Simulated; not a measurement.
# Ta2C: a stacking-fault curve

This session takes Ta2C and sets out to slide the crystal rigidly across a (0 0 1) plane.

Method: DFT PBEsol, scalar-relativistic, plane waves, PAW.

2 further runs of the same task are left out: 2 set aside as unsound or not needed. Runs told in other sessions of the task aren't counted.

**1. The starting structure**

It takes space group P-3m1 (No. 164, trigonal). The conventional cell has a = 3.095 Å, b = 3.095 Å, c = 4.921 Å, α = 90.00°, β = 90.00°, γ = 120.00°. Ta (site symmetry 3m) is surrounded by 3 C at 2.18 Å. C (site symmetry -3m) is surrounded by 6 Ta at 2.18 Å.

As a file:

```xyz
6
Lattice="-1.5477 -2.6806 0.0000 1.5477 -2.6806 0.0000 0.0000 0.0000 9.8422" Properties=species:S:1:pos:R:3 pbc="T T T"
Ta    0.0000   -3.5741    1.2444
Ta    0.0000   -3.5741    6.1655
Ta    0.0000   -1.7871    3.6767
Ta    0.0000   -1.7871    8.5977
C    -1.5477   -2.6806    0.0000
C    -1.5477   -2.6806    4.9211
```

It is built from the cell relaxed beforehand with the same method (13.61 Å³/atom).

**2. Zero of the scan**

File input.yaml:

```yaml
crystal:
  lattice:
    - [-1.5476503522, -2.6806090424, 0.0]
    - [1.5476503522, -2.6806090424, 0.0]
    - [0.0, 0.0, 9.8421605593]
  atoms:
    - { symbol: Ta, position: [0.6666666667, 0.6666666667, 0.1264380967] }
    - { symbol: Ta, position: [0.6666666667, 0.6666666667, 0.6264380967] }
    - { symbol: Ta, position: [0.3333333333, 0.3333333333, 0.3735619033] }
    - { symbol: Ta, position: [0.3333333333, 0.3333333333, 0.8735619033] }
    - { symbol: C, position: [1.0, 0.0, 0.0] }
    - { symbol: C, position: [1.0, 0.0, 0.5] }
basis:
  ecutwfc: 420
kpoints:
  mp_grid: { grid: [17, 17, 5] }
hamiltonian:
  xc: pbesol
scf:
  occupations: { method: gaussian, width: 0.15 }
output:
  forces: true
  stress: true
  eigenvalues: true
  write_density: true
  write_potential: true
  elf: true
  volumetric_format: npy
```

On the command line:

```
> dft run input.yaml --threads 2 --pin off --max-ram 5120MiB --backend cpu --events-out ev --progress --plain --runs-dir out
```

What it wrote:

```text
Warning: RAYON_NUM_THREADS=2 ignored (pool sized by the plan → 2); use --threads N
Engine: dft, x86_64-unknown-linux-gnu
Pseudopotentials: kind: paw
Pseudopotential: Ta, paw, valence charge 13, recommended cutoff 420 eV (normal), Ta.paw
Pseudopotential: C, paw, valence charge 4, recommended cutoff 420 eV (normal), C.paw
Functional definition: PBEsol
  exchange = pbesol_x
  correlation = pbesol_c
Crystal: 6 atoms, lattice volume = 81.663 Å³
Basis set: ecut = 420 eV, 1593 PW (Γ), exchange–correlation on 48×48×144 points (8 copies of the dense FFT grid, shifted against one another)
Bands: 36, of which v1, the nominal top of the filled ones, is band 30 counted from 1 (29 counted from 0)
Symmetry: 24 space group operations
Space group: P-3m1 (ITA 164), of the structure as read, at distance tolerance 4.3e-5 Å
k-points: 147 of 1445
Non-local potential: Ta, projectors of the file, l = 0: 3, l = 1: 2, l = 2: 2, l = 3: 1
Non-local potential: C, projectors of the file, l = 0: 2, l = 1: 2, l = 2: 1
PAW form: soft (Blöchl's): semilocal exchange-correlation on the pseudo side does not see the compensation charge
PAW frozen core: Ta, regenerated for the run's functional, and the local potential with it (the file was generated under x = pbe(κ = 0.804, μ = 0.2195149727645171), c = pbe(β = 0.06672455060314922))
PAW frozen core: C, regenerated for the run's functional, and the local potential with it (the file was generated under x = pbe(κ = 0.804, μ = 0.2195149727645171), c = pbe(β = 0.06672455060314922))
PAW one-centre angular grid: Ta, 590 points (default); XC on 64 Gauss nodes
PAW one-centre angular grid: C, 110 points (default); XC on 64 Gauss nodes
Initial density: superposition of atomic densities (neutral atoms: chi_scale 0, normalization atom), corrected by the library's trained network
Initial wavefunctions: pseudopotential atomic-orbital guess
Functional: x = pbesol(κ = 0.804, μ = 0.12345679012345678), c = pbesol(β = 0.046)
SCF iter   1: F=—  HF=-39723.361960 eV  |F-HF|=—  |Δ(HF+E_count)|=         —  Δρ=5.56e-3  dr2=1.78e-2  ethr=1.77e-3  ⟨swp⟩=4.8  Hψ=20282  notcnv=0
preconditioner: auto → Kerker (q_TF=auto, 2.592 Å⁻¹)  [metal: Δε(μ)=0.014 eV  Ē_g=6.748 eV  σ=0.150 eV  W_gap=0.05  n_scr=26 (ndim 8)  ℏωp=21.7 eV  f_vac=0.000  D(μ)=1.32/eV (n_scr^D=4)]
SCF iter   2: F=—  HF=-39723.358569 eV  |F-HF|=—  |Δ(HF+E_count)|=   3.39e-3  Δρ=3.39e-3  dr2=7.26e-3  ethr=2.96e-5  ⟨swp⟩=1.2  Hψ=6619  notcnv=0
SCF iter   3: F=—  HF=-39723.356723 eV  |F-HF|=—  |Δ(HF+E_count)|=   1.85e-3  Δρ=4.63e-4  dr2=1.47e-4  ethr=1.21e-5  ⟨swp⟩=2.2  Hψ=6704  notcnv=0
SCF iter   4: F=—  HF=-39723.356691 eV  |F-HF|=—  |Δ(HF+E_count)|=   3.21e-5  Δρ=1.58e-4  dr2=2.11e-5  ethr=2.45e-7  ⟨swp⟩=2.0  Hψ=7144  notcnv=0
SCF iter   5: F=—  HF=-39723.356675 eV  |F-HF|=—  |Δ(HF+E_count)|=   1.62e-5  Δρ=3.19e-5  dr2=9.97e-7  ethr=3.51e-8  ⟨swp⟩=2.0  Hψ=6652  notcnv=0
SCF iter   6: F=-39723.356675 eV  HF=-39723.356675 eV  |F-HF|=1.91e-8  |Δ(HF+E_count)|=   2.72e-7  Δρ=6.64e-6  dr2=3.86e-8  ethr=1.67e-10  ⟨swp⟩=12.7  Hψ=38346  notcnv=0
SCF 1 converged in 6 iterations: F = -39723.356675 eV  dr2 = 3.86e-8
SCF converged after 6 iterations
Free energy (F): -39723.356675 eV
Harris-Foulkes:  -39723.356675 eV  (|F-HF|=1.91e-8)
Internal energy: -39723.341832 eV  (E = F + TS)
E sigma→0 (E₀):  -39723.349253 eV
Entropy (-TS):   -0.014843 eV (-2.474 meV/atom)
Fermi energy:    18.579766 eV
--- Per-component energies (eV) ---
  E_band       = -374.937457
  E_kinetic    = 1645.012862
  E_local      = -2353.127334  (includes V_loc(G=0)·N_el)
  E_nonlocal   = 121.040660
  E_hartree    = 812.656417
  E_xc         = -966.811768
  E_vxc        = -938.317735  (∫ρ·V_xc dr)
  E_paw        = -33280.838679  (= ΣΔE_a)
  E_vpaw       = -474.854406  (= ΣTr[D̂ρ^β])
  E_aug_tail   = 0.000533  (compensation charges beyond the density's cutoff)
  E_ewald      = -5702.171309
  E_core_change = 0.896787  (= ΣΔE_core)
  E_smearing   = -0.014843  (= −TS)
  E_closure    = -0.000000  (closes the sum)
  Σ components = -39723.356675   (vs F -39723.356675, Δ=0.00e0)
--- Forces (eV/Å), atoms counted from 1 ---
  atom   1  Ta    -0.00000000     0.00000000     0.01640202
  atom   2  Ta    -0.00000000     0.00000000     0.01640202
  atom   3  Ta     0.00000000    -0.00000000    -0.01640202
  atom   4  Ta     0.00000000    -0.00000000    -0.01640202
  atom   5  C     -0.00000000     0.00000000     0.00000000
  atom   6  C     -0.00000000     0.00000000     0.00000000
  max |Σ_I F_I| component: 7.40e-17 eV/Å
--- Stress (GPa, compression-positive) ---
       -0.034499      -0.000000      -0.000000
       -0.000000      -0.034499      -0.000000
       -0.000000       0.000000       0.072074
  P = ⅓ Tr σ = 0.0010 GPa (0.010 kbar)
--- Band table (eV; the first three rows and the last of 147) ---
  k-point 0: bands = ["-49.1423", "-49.1072", "-49.1053", "-49.0700", "-16.1638", "-15.7537", "-15.6880", "-15.4490", "-15.4490", "-15.3974", "-15.3974", "-15.3843", "-15.3843", "-15.3324", "-15.3324", "-15.2457", "5.5871", "6.0975", "10.8903", "11.7009", "14.7235", "14.7235", "14.9732", "14.9732", "15.5890", "16.7546", "17.0342", "18.2933", "18.2933", "18.5745", "19.0960", "19.0960", "19.7182", "19.7182", "20.9702", "20.9702"]
  k-point 1: bands = ["-49.1405", "-49.1175", "-49.0951", "-49.0718", "-16.1429", "-15.8643", "-15.5743", "-15.4462", "-15.4462", "-15.4099", "-15.4099", "-15.3718", "-15.3718", "-15.3352", "-15.3352", "-15.2697", "5.6309", "6.0428", "10.9724", "11.6271", "14.7446", "14.7446", "14.9462", "14.9462", "15.6495", "16.4558", "17.3543", "18.3512", "18.3512", "18.4540", "18.9953", "18.9953", "19.8170", "19.8170", "21.1424", "21.1424"]
  k-point 2: bands = ["-49.1354", "-49.1275", "-49.0850", "-49.0770", "-16.0820", "-15.9861", "-15.4445", "-15.4381", "-15.4381", "-15.4255", "-15.4255", "-15.3561", "-15.3561", "-15.3434", "-15.3434", "-15.3387", "5.7497", "5.9064", "11.1816", "11.4309", "14.8023", "14.8023", "14.8789", "14.8789", "15.8259", "16.1035", "17.7713", "18.1556", "18.5163", "18.5163", "18.7571", "18.7571", "20.1487", "20.1487", "20.6652", "20.6652"]
  k-point 146: bands = ["-49.0652", "-49.0647", "-49.0618", "-49.0612", "-15.9746", "-15.9738", "-15.9337", "-15.8935", "-15.8820", "-15.8766", "-15.7330", "-15.6985", "-15.5327", "-15.4898", "-15.4727", "-15.4428", "7.5225", "7.5441", "12.7850", "12.8909", "13.1222", "13.2661", "14.4993", "14.5831", "16.2948", "16.5964", "16.9548", "17.0946", "17.1685", "17.2713", "20.4596", "20.9292", "21.1546", "21.4154", "21.4599", "21.5468"]
```

Run time: 14 s. Hardware: 2 threads of Intel Xeon Platinum 8259CL at 2.50GHz (Skylake/Cascade Lake), shared host; peak memory 0.64 GiB.

Density in a lattice plane of the grid's cell (edges 3.10 and 9.84 Å, at 0.000 of the third edge), which holds C.

Values in e/Å³, 12 rows by 6 columns:
```
0.71 0.54 0.45 0.59 0.45 0.54
0.19 0.21 0.39 0.69 0.39 0.21
0.15 0.17 0.23 0.27 0.23 0.17
0.19 0.21 0.39 0.69 0.39 0.21
0.71 0.54 0.45 0.59 0.45 0.54
1.69 1.37 0.47 0.27 0.47 1.37
0.71 0.54 0.45 0.59 0.45 0.54
0.19 0.21 0.39 0.69 0.39 0.21
0.15 0.17 0.23 0.27 0.23 0.17
0.19 0.21 0.39 0.69 0.39 0.21
0.71 0.54 0.45 0.59 0.45 0.54
1.69 1.37 0.47 0.27 0.47 1.37
```
Columns run along the first of these edges and rows up along the second, over one cell in 6 and 12 even steps from the bottom left corner. Atoms in the plane (fractional): C at (1.00, 0.00), C at (1.00, 0.50).

ELF in the same plane.

Ten even steps from ' ' (0.01) to '@' (0.76):
```
%%@@%%::..::%%@@
%%##::::==::::##
++--..--==--..--
++==--::::::--==
++++++======++++
++==--::::::--==
++--..--==--..--
%%##::::==::::##
%%@@%%::..::%%@@
  **@@++--++@@**
%%@@%%::..::%%@@
%%##::::==::::##
++--..--==--..--
++==--::::::--==
++++++======++++
++==--::::::--==
++--..--==--..--
%%##::::==::::##
%%@@%%::..::%%@@
  **@@++--++@@**
```
Columns run along the first of these edges and rows up along the second, over one cell in 8 and 20 even steps from the bottom left corner. Atoms in the plane (fractional): C at (1.00, 0.00), C at (1.00, 0.50).

Both are smooth fields of the valence electrons: close to the nuclei they are not physical.

The highest ELF values outside the cores: 0.78 in the shell around C, 0.7 Å from C; 0.74 between the atoms, 1.7 Å from Ta.

The cell is repeated 2 times, 6 atoms in all. Reference values: F = -39723.3567 eV; pressure 0.00 GPa; largest force 0.016 eV/Å; gap on the mesh none (metal).

**3. Setting up a stacking-fault curve**

The cut lies on the cell's a–b face, a (0 0 1) plane of area 8.30 Å², between layers 2.43 Å apart (Ta below, Ta above); the cell is 9.8 Å thick. Vector c is tilted by f times 1·a + 0·b (length 3.095 Å) with the atoms' Cartesian places fixed: one unrelaxed fault per cell.

**4. f = 0.200**

File input.yaml:

```yaml
crystal:
  lattice:
    - [-1.5476503522, -2.6806090424, 0.0]
    - [1.5476503522, -2.6806090424, 0.0]
    - [-0.3095300704, -0.5361218085, 9.8421605593]
  atoms:
    - { symbol: Ta, position: [0.4913790473, 0.6666666667, 0.8764380967] }
    - { symbol: Ta, position: [0.5913790473, 0.6666666667, 0.3764380967] }
    - { symbol: Ta, position: [0.3086209527, 0.3333333333, 0.1235619033] }
    - { symbol: Ta, position: [0.2086209527, 0.3333333333, 0.6235619033] }
    - { symbol: C, position: [0.85, 0.0, 0.75] }
    - { symbol: C, position: [0.95, 0.0, 0.25] }
basis:
  ecutwfc: 420
kpoints:
  mp_grid: { grid: [17, 17, 5] }
hamiltonian:
  xc: pbesol
scf:
  occupations: { method: gaussian, width: 0.15 }
output:
  forces: true
  stress: true
  eigenvalues: true
```

On the command line:

```
> dft run input.yaml --threads 2 --pin off --max-ram 5120MiB --backend cpu --events-out ev --progress --plain --runs-dir out
```

What it wrote, cut to the lines that bear on the results:

```text
Warning: RAYON_NUM_THREADS=2 ignored (pool sized by the plan → 2); use --threads N
[...]
[... 4 set-up lines as earlier in the session ...]
[...]
Crystal: 6 atoms, lattice volume = 81.663 Å³
Basis set: ecut = 420 eV, 1587 PW (Γ), exchange–correlation on 48×48×144 points (8 copies of the dense FFT grid, shifted against one another)
Bands: 36, of which v1, the nominal top of the filled ones, is band 30 counted from 1 (29 counted from 0)
Symmetry: 2 space group operations
Space group: P-1 (ITA 2), of the structure as read, at distance tolerance 4.3e-5 Å
k-points: 723 of 1445
[...]
SCF iter   1: F=—  HF=-39723.084711 eV  |F-HF|=—  |Δ(HF+E_count)|=         —  Δρ=5.56e-3  dr2=2.58e-2  ethr=1.77e-3  ⟨swp⟩=4.9  Hψ=100475  notcnv=0
[...]
SCF iter   7: F=-39723.079335 eV  HF=-39723.079335 eV  |F-HF|=4.66e-9  |Δ(HF+E_count)|=   3.22e-8  Δρ=2.59e-6  dr2=6.55e-9  ethr=1.67e-10  ⟨swp⟩=8.4  Hψ=96106  notcnv=0
[...]
SCF converged after 7 iterations
Free energy (F): -39723.079335 eV
[...]
E sigma→0 (E₀):  -39723.069087 eV
Entropy (-TS):   -0.020496 eV (-3.416 meV/atom)
Fermi energy:    18.658284 eV
[...]
--- Forces (eV/Å), atoms counted from 1 ---
  atom   1  Ta     0.24360124    -0.79502823    -0.29711813
  atom   2  Ta     0.10624071     0.03632501    -0.14777660
  atom   3  Ta    -0.24360124     0.79502823     0.29711813
  atom   4  Ta    -0.10624071    -0.03632501     0.14777660
  atom   5  C     -0.02392936    -0.19588720    -0.16504856
  atom   6  C      0.02392936     0.19588720     0.16504856
[...]
--- Stress (GPa, compression-positive) ---
       -2.434900      -1.596856       0.027965
       -1.596856       2.279151       5.311455
        0.027964       5.311455       1.379929
  P = ⅓ Tr σ = 0.4081 GPa (4.081 kbar)
--- Band table (eV; the first three rows and the last of 723) ---
[...]
```

Wall time 50 s (2 threads of Intel Xeon Platinum 8259CL at 2.50GHz (Skylake/Cascade Lake), shared host); peak memory 1.5 GiB.

[end of part 1 of 2]
